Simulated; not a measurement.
# Si⁺ in [Ne] 3s2 3p1: an all-electron calculation

Aim: the levels, the sizes of the orbitals and the parts of the energy of the silicon ion Si+.

The numbers are computed with a radial shooting solver on a logarithmic mesh, Libxc functionals (non-relativistic Kohn-Sham, SCAN, spin-unpolarised, spherical densities, point nucleus), except any that are marked as measured or tabulated.

### Step 1. The atom as given

* element: silicon (Z = 14)
* charge: +1
* electrons: 13
* configuration: [Ne] 3s2 3p1

The outer shells:

Si⁺
```
[Ne] core
3s [↑↓]
3p [↑ ][  ][  ]
```

### Step 2. The run

The run's settings:

```text
Z 14
configuration [Ne] 3s2 3p1
relativity non-relativistic
functional scan,scan
spin unpolarised
nucleus point
```

Q: Predict the outcome of this run.

As calculated:

```
                        quantity                value
                    total energy   -289.06476 hartree
exchange-correlation share of it               7.10 %
                            −T/E               0.9986
          highest occupied level       3p, -11.592 eV
    most extended occupied level  3p, <r> = 2.44 bohr
 radius at density 0.001 e/bohr³            3.93 bohr
    maxima of the radial density                    3
         ionisation energy, NIST     16.346 (exp.) eV
```

What this shows: 3 principal shells are occupied and 3 maxima appear in the radial density. −T/E = 0.9986, near the virial value of 1. The top level binds by 11.592 eV, 71 % of the NIST ionisation energy of 16.346 eV; the potential of a semilocal functional falls off too fast, so its top eigenvalue is too shallow. Spin polarisation and multiplet splitting are left out.

**Sources of the measured values.**

NIST reports: ionisation energy of Si⁺ 16.3458 eV.

The run behind this needed 0.09 s of wall time on one thread (processor not recorded).
